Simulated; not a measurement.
# CH₇AlOSi: single points with varied inputs, part 2 of 2

Gaussian basis; the settings change from run to run. The steps go on from the part before.

### 6 B3LYP5/def2-TZVP

Options: unrestricted orbitals, atoms shaken by 0.08 Å, a grid of angular degree 47.

The input, in.yaml:

```yaml
crystal:
  periodic: [false, false, false]
  atoms:
    - {symbol: O, position_ang: [-0.497751, 0.634368, -0.811394]}
    - {symbol: Si, position_ang: [-0.169376, 1.054076, 0.783617]}
    - {symbol: C, position_ang: [0.624857, -0.479275, 1.102468]}
    - {symbol: Al, position_ang: [0.248014, -1.265406, -0.907855]}
    - {symbol: H, position_ang: [-1.292329, 1.117573, -1.581950]}
    - {symbol: H, position_ang: [-1.589070, 1.199555, 1.265292]}
    - {symbol: H, position_ang: [0.484120, 2.280804, 0.677534]}
    - {symbol: H, position_ang: [0.312244, -1.263808, 1.867488]}
    - {symbol: H, position_ang: [1.639024, -0.381552, 1.222610]}
    - {symbol: H, position_ang: [1.521920, -1.000522, -2.036111]}
    - {symbol: H, position_ang: [-0.735760, -2.207079, -1.177669]}
basis:
  gaussian: {orbitals: def2-TZVP, final_grid: {core_spheres: 20, valence_spheres: 16, degree: 47}}
magnetization: {spin_polarized: true, initial_magnetization: 0}
hamiltonian: {xc: {name: B3LYP5}}
output: {forces: true}
```

On the command line:

```bash
$ dft run in.yaml --threads 2 --pin off --events-out ev --progress --plain --max-ram 4352MiB
```

Output, shortened:

```text
Functional definition: B3LYP5
  name "B3LYP5"
  cite "Stephens, Devlin, Chabalowski & Frisch, J. Phys. Chem. 98, 11623 (1994) doi:10.1021/j100096a001"
  cite "Becke, Phys. Rev. A 38, 3098 (1988) doi:10.1103/PhysRevA.38.3098"
  cite "Lee, Yang & Parr, Phys. Rev. B 37, 785 (1988) doi:10.1103/PhysRevB.37.785"
  cite "Vosko, Wilk & Nusair, Can. J. Phys. 58, 1200 (1980) doi:10.1139/p80-159"
[...]
1159 factors; their error is unknown
[...]
mean field -17670.56861865 eV, -649.3814191937 hartree, gradient 8.9e-6 eV, S^2 0.000000; 0 other end points of the search recorded, 0 dependent functions left out
[...]
reference -17670.56892072 eV, -649.3814302946 hartree; 24, 24 occupied and 154, 154 virtual orbitals, 1159 factors
Total energy: -17670.56892072 eV, -649.3814302946 hartree
Atom 0 at    -0.497751     0.634368    -0.811394 Å, force    -3.958408     1.235985    -5.750867 eV/Å
Atom 1 at    -0.169376     1.054076     0.783617 Å, force    -2.784785    -0.704778     0.395423 eV/Å
Atom 2 at     0.624857    -0.479275     1.102468 Å, force    -1.318467    -3.182540     0.431826 eV/Å
Atom 3 at     0.248014    -1.265406    -0.907855 Å, force     3.779759     4.202715     0.773361 eV/Å
Atom 4 at    -1.292329     1.117573    -1.581950 Å, force     3.726685    -1.957898     3.760284 eV/Å
Atom 5 at    -1.589070     1.199555     1.265292 Å, force     0.444043     0.281183     0.423741 eV/Å
Atom 6 at     0.484120     2.280804     0.677534 Å, force     1.063247     1.604106     0.266842 eV/Å
Atom 7 at     0.312244    -1.263808     1.867488 Å, force    -0.052704     1.318697    -0.822482 eV/Å
Atom 8 at     1.639024    -0.381552     1.222610 Å, force     2.710371     0.211578     0.234771 eV/Å
Atom 9 at     1.521920    -1.000522    -2.036111 Å, force    -0.880541    -0.411151     0.878537 eV/Å
Atom 10 at    -0.735760    -2.207079    -1.177669 Å, force    -2.729201    -2.597896    -0.591436 eV/Å
Dipole moment:    -0.333842     0.350298     0.065870 e Å
```

Run time: 7 s. Hardware: 2 threads of Intel Xeon Platinum 8488C, shared host; peak memory 0.57 GiB.

Largest force 7.090 eV/Å, dipole 2.35 D, ⟨S²⟩ 0.000.

### 7 wB97X/6-31++G**

Set apart from the defaults: multiplicity 3.

The input, in.yaml:

```yaml
crystal:
  periodic: [false, false, false]
  atoms:
    - {symbol: O, position_ang: [-0.656112, 0.619271, -0.968968]}
    - {symbol: Si, position_ang: [-0.295197, 1.038150, 0.668529]}
    - {symbol: C, position_ang: [0.598023, -0.514643, 0.990265]}
    - {symbol: Al, position_ang: [0.270943, -1.140902, -0.910304]}
    - {symbol: H, position_ang: [-1.127439, 1.143791, -1.617575]}
    - {symbol: H, position_ang: [-1.597581, 1.276957, 1.342137]}
    - {symbol: H, position_ang: [0.468425, 2.311693, 0.622144]}
    - {symbol: H, position_ang: [0.129110, -1.146093, 1.745998]}
    - {symbol: H, position_ang: [1.653030, -0.376808, 1.230329]}
    - {symbol: H, position_ang: [1.481602, -1.028861, -1.940555]}
    - {symbol: H, position_ang: [-0.859603, -2.239654, -1.141599]}
basis:
  gaussian: {orbitals: "6-31++G**"}
magnetization: {spin_polarized: true, initial_magnetization: 2}
hamiltonian: {xc: {name: wB97X}}
output: {forces: true}
```

The command is unchanged.

Output, shortened:

```text
Functional definition: wB97X
  name "wB97X"
  cite "Chai & Head-Gordon, J. Chem. Phys. 128, 084106 (2008) doi:10.1063/1.2834918"
  cite "Becke, J. Chem. Phys. 107, 8554 (1997) doi:10.1063/1.475007"
[...]
  # The coefficients of nought are those of the uniform gas.
[...]
      + exact_x_lr(omega)
[...]
      + integral(e_c_pw_opposite_spin*poly(b97_u_opposite, 1, cos1, cos2, cos3, cos4))
1103 factors; integrals over basis functions are off by at most 1.0e-3 eV
334 factors; integrals over basis functions are off by at most 1.6e-5 eV
[...]
mean field -17666.88303648 eV, -649.2459765472 hartree, gradient 5.5e-5 eV, S^2 2.005372; 4 other end points of the search recorded, 0 dependent functions left out
[...]
reference -17666.88300960 eV, -649.2459755595 hartree; 25, 23 occupied and 101, 103 virtual orbitals, 1103 factors
Total energy: -17666.88300960 eV, -649.2459755595 hartree
[...]
Atom 1 at    -0.295197     1.038150     0.668529 Å, force    -1.614379     3.812016     0.825674 eV/Å
Atom 2 at     0.598023    -0.514643     0.990265 Å, force     1.462841    -1.420238     2.212764 eV/Å
Atom 3 at     0.270943    -1.140902    -0.910304 Å, force    -0.764725    -0.215720    -2.589548 eV/Å
Atom 4 at    -1.127439     1.143791    -1.617575 Å, force    -0.318382     0.421114    -0.355310 eV/Å
Atom 5 at    -1.597581     1.276957     1.342137 Å, force    -0.013731    -0.458392    -0.038705 eV/Å
Atom 6 at     0.468425     2.311693     0.622144 Å, force     0.316220    -0.287667    -0.154640 eV/Å
Atom 7 at     0.129110    -1.146093     1.745998 Å, force     0.044732    -0.256050    -0.173750 eV/Å
Atom 8 at     1.653030    -0.376808     1.230329 Å, force     0.077742    -0.234677    -0.186103 eV/Å
Atom 9 at     1.481602    -1.028861    -1.940555 Å, force     0.218901     0.139015     0.420853 eV/Å
Atom 10 at    -0.859603    -2.239654    -1.141599 Å, force     0.000325     0.031153     0.494875 eV/Å
Dipole moment:     0.159123    -0.152536     0.246229 e Å
```

Wall time 13 s (2 threads of Intel Xeon Platinum 8488C, shared host); peak memory 0.56 GiB.

Largest force 4.221 eV/Å, dipole 1.59 D, ⟨S²⟩ 2.005.

### 8 CCSD(T)/cc-pVDZ

Set apart from the defaults: a point charge of 2.00 e beside it.

in.yaml: that of step 7 with these lines changed.

```diff
@@ -15,5 +15,4 @@
 basis:
-  gaussian: {orbitals: "6-31++G**"}
-magnetization: {spin_polarized: true, initial_magnetization: 2}
-hamiltonian: {xc: {name: wB97X}}
-output: {forces: true}
+  gaussian: {orbitals: cc-pVDZ, point_charges: [{charge: 2.00, position_ang: [5.217, 0.565, -0.405]}]}
+hamiltonian: {xc: {name: HF}}
+correlation: {method: ccsd_t}
```

The command is unchanged.

Output, shortened:

```text
Functional definition: HF
  name "HF"
  cite "Fock, Z. Phys. 61, 126 (1930) doi:10.1007/BF01340294"
  parent pbe
[...]
925 factors; integrals over basis functions are off by at most 1.1e-3 eV
[...]
mean field -17625.64137739 eV, -647.7303735303 hartree, gradient 4.0e-6 eV, S^2 0.000000; 0 other end points of the search recorded, 0 dependent functions left out
12 core orbitals not correlated: weight in the atoms' cores, before any rotation towards them, 1.000 or more for the frozen orbitals, at most 0.000 for the correlated occupied ones
reference -17625.64137739 eV, -647.7303735303 hartree; 12, 12 occupied and 75, 75 virtual orbitals, 925 factors
second order -13.74547254 eV of doubles, -0.00000000 eV of singles
cycle   1  -14.62072954 eV  change   -8.8e-1 eV  update   8.8e-2
[...]
cycle   9  -15.13594769 eV  change   -4.7e-6 eV  update   1.1e-5
perturbative correction -0.37356847 eV, -0.0137283881 hartree
Total energy: -17641.15089355 eV, -648.3003377364 hartree
```

It took 2.9 s on 2 threads of Intel Xeon Platinum 8488C, shared host.

T1 0.011.

### 9 B3LYP/cc-pVTZ

in.yaml: that of step 8 with these lines changed.

```diff
@@ -15,4 +15,3 @@
 basis:
-  gaussian: {orbitals: cc-pVDZ, point_charges: [{charge: 2.00, position_ang: [5.217, 0.565, -0.405]}]}
-hamiltonian: {xc: {name: HF}}
-correlation: {method: ccsd_t}
+  gaussian: {orbitals: cc-pVTZ}
+hamiltonian: {xc: {name: B3LYP}}
```

The command is unchanged.

Output:

```text
Functional definition: B3LYP
  name "B3LYP"
  cite "Stephens, Devlin, Chabalowski & Frisch, J. Phys. Chem. 98, 11623 (1994) doi:10.1021/j100096a001"
  cite "Becke, Phys. Rev. A 38, 3098 (1988) doi:10.1103/PhysRevA.38.3098"
  cite "Lee, Yang & Parr, Phys. Rev. B 37, 785 (1988) doi:10.1103/PhysRevB.37.785"
  cite "Vosko, Wilk & Nusair, Can. J. Phys. 58, 1200 (1980) doi:10.1139/p80-159"
  parameter a0 = 0.2
  parameter ax = 0.72
  parameter ac = 0.81
  exchange = (1 - a0 - ax)*slater_x + ax*b88_x + a0*exact_x
  correlation = (1 - ac)*vwn_rpa_c + ac*lyp_c
1320 factors; their error is unknown
mean field evaluation 1: about -17666.4994 eV, gradient 7.5e1 eV
mean field evaluation 2: about -17650.8721 eV, gradient 1.1e2 eV
mean field evaluation 4: about -17677.2867 eV, gradient 6.8e0 eV
mean field evaluation 8: about -17677.3806 eV, gradient 2.4e-2 eV
mean field -17677.40900658 eV, -649.6327988137 hartree, gradient 5.8e-5 eV, S^2 0.000000; 0 other end points of the search recorded, 0 dependent functions left out
reference -17677.40931456 eV, -649.6328101316 hartree; 24, 24 occupied and 202, 202 virtual orbitals, 1320 factors
Total energy: -17677.40931456 eV, -649.6328101316 hartree
```

Wall time 2.3 s (2 threads of Intel Xeon Platinum 8488C, shared host).

### 10 B97M-V/cc-pVTZ

This run has atoms shaken by 0.03 Å, the search for lower states set to full.

The input, in.yaml:

```yaml
crystal:
  periodic: [false, false, false]
  atoms:
    - {symbol: O, position_ang: [-0.586463, 0.622547, -1.000643]}
    - {symbol: Si, position_ang: [-0.301855, 1.050025, 0.673618]}
    - {symbol: C, position_ang: [0.561740, -0.540970, 0.948065]}
    - {symbol: Al, position_ang: [0.303166, -1.144428, -0.956275]}
    - {symbol: H, position_ang: [-1.061641, 1.148513, -1.610215]}
    - {symbol: H, position_ang: [-1.599313, 1.330353, 1.333911]}
    - {symbol: H, position_ang: [0.439460, 2.300876, 0.618781]}
    - {symbol: H, position_ang: [0.122151, -1.176154, 1.742747]}
    - {symbol: H, position_ang: [1.633368, -0.393815, 1.214600]}
    - {symbol: H, position_ang: [1.462460, -0.989154, -1.988035]}
    - {symbol: H, position_ang: [-0.818787, -2.249217, -1.172365]}
basis:
  gaussian: {orbitals: cc-pVTZ}
hamiltonian: {xc: {name: B97M-V}}
scf: {lower_state_search: full}
output: {forces: true}
```

Launched as before.

Output, shortened:

```text
Functional definition: B97M-V
  name "B97M-V"
  cite "Mardirossian & Head-Gordon, J. Chem. Phys. 142, 074111 (2015) doi:10.1063/1.4907719"
  cite "Becke, J. Chem. Phys. 107, 8554 (1997) doi:10.1063/1.475007"
  cite "Vydrov & Van Voorhis, J. Chem. Phys. 133, 244103 (2010) doi:10.1063/1.3521275"
  # Of w^i u^j: cxij and so on, Table III.
[...]
  gx(w, u) = cx00 + cx01*u + cx02*u^2 + (cx10 + cx11*u)*w
  gss(w, u) = css00 + css02*u^2 + css10*w + (css32*w^3 + css42*w^4)*u^2
  gos(w, u) = cos00 + cos01*u + cos03*u^3 + cos10*w + cos32*w^3*u^2
[...]
      + integral(e_c_pw_mod_opposite_spin*gos(b97_w_opposite, b97_u_opposite)) + vv10(b, c)
1299 factors; their error is unknown
[...]
mean field -17672.08439322 eV, -649.4371228817 hartree, gradient 3.7e-5 eV, S^2 0.000000; 0 other end points of the search recorded, 0 dependent functions left out
[...]
Atom 1 at    -0.301855     1.050025     0.673618 Å, force    -0.084642    -0.797066    -0.484898 eV/Å
Atom 2 at     0.561740    -0.540970     0.948065 Å, force     0.763655    -0.176068     0.977827 eV/Å
Atom 3 at     0.303166    -1.144428    -0.956275 Å, force    -0.475969     0.077952     0.280972 eV/Å
Atom 4 at    -1.061641     1.148513    -1.610215 Å, force    -0.570849     0.610097    -0.866459 eV/Å
Atom 5 at    -1.599313     1.330353     1.333911 Å, force    -0.084119    -0.081915    -0.052995 eV/Å
Atom 6 at     0.439460     2.300876     0.618781 Å, force     0.329798     0.434075     0.046107 eV/Å
Atom 7 at     0.122151    -1.176154     1.742747 Å, force     0.204344     0.412785    -0.580498 eV/Å
Atom 8 at     1.633368    -0.393815     1.214600 Å, force    -0.765727    -0.063172    -0.175196 eV/Å
Atom 9 at     1.462460    -0.989154    -1.988035 Å, force     0.354890    -0.031151    -0.212703 eV/Å
Atom 10 at    -0.818787    -2.249217    -1.172365 Å, force    -0.008386    -0.024425    -0.064569 eV/Å
Dipole moment:    -0.228310     0.596341     0.160849 e Å
```

It took 8 s on 2 threads of Intel Xeon Platinum 8488C, shared host.

Largest force 1.253 eV/Å, dipole 3.16 D.

### 11 The runs in one table

| level | charge | multiplicity | geometry | functions | energy (eV) | time |
| --- | --- | --- | --- | --- | --- | --- |
| B2GP-PLYP/6-31G* | 0 | 1 | shaken | 82 | -17654.449 | 3.1 s |
| LC-wPBE/def2-TZVP | 0 | 1 | relaxed | 178 | -17669.630 | 2.5 s |
| wPBEh/def2-TZVPD | 0 | 1 | relaxed | 226 | -17667.107 | 7 s |
| rPW86-PBE/def2-TZVP | 0 | 1 | relaxed | 178 | -17698.316 | 8.5 s |
| B3LYP5/def2-TZVP | 0 | 1 | shaken | 178 | -17670.569 | 7 s |
| wB97X/6-31++G** | 0 | 3 | relaxed | 126 | -17666.883 | 13 s |
| CCSD(T)/cc-pVDZ | 0 | 1 | relaxed, point charge | 99 | -17641.151 | 2.9 s |
| B3LYP/cc-pVTZ | 0 | 1 | relaxed | 226 | -17677.409 | 2.3 s |
| B97M-V/cc-pVTZ | 0 | 1 | shaken | 226 | -17672.084 | 8 s |

### 12 Results

What follows sums up all 2 parts.

| quantity | value |
| --- | --- |
| runs | 9 |
| quickest | B3LYP/cc-pVTZ, 2.3 s |
| slowest | wB97X/6-31++G**, 13 s |
| spread of total energies, same state and geometry | 31.2 eV |
| dipole, same state and geometry | 3.09 to 3.35 D |

In words: Run time spans a factor of 5, from B3LYP/cc-pVTZ to wB97X/6-31++G**. The jobs differ in tasks and options as well as level. Total energies at one charge and spin differ by 31 eV between levels, so only differences within one level mean anything. At the PBE0-D4/def2-TZVP geometry and in the same state, runs without warnings or point charges leave forces up to 0.61 eV/Å (rPW86-PBE/def2-TZVP), against 16.6 eV/Å where the atoms were moved. At that geometry and state the dipole changes by 8 % between the lowest and highest value.
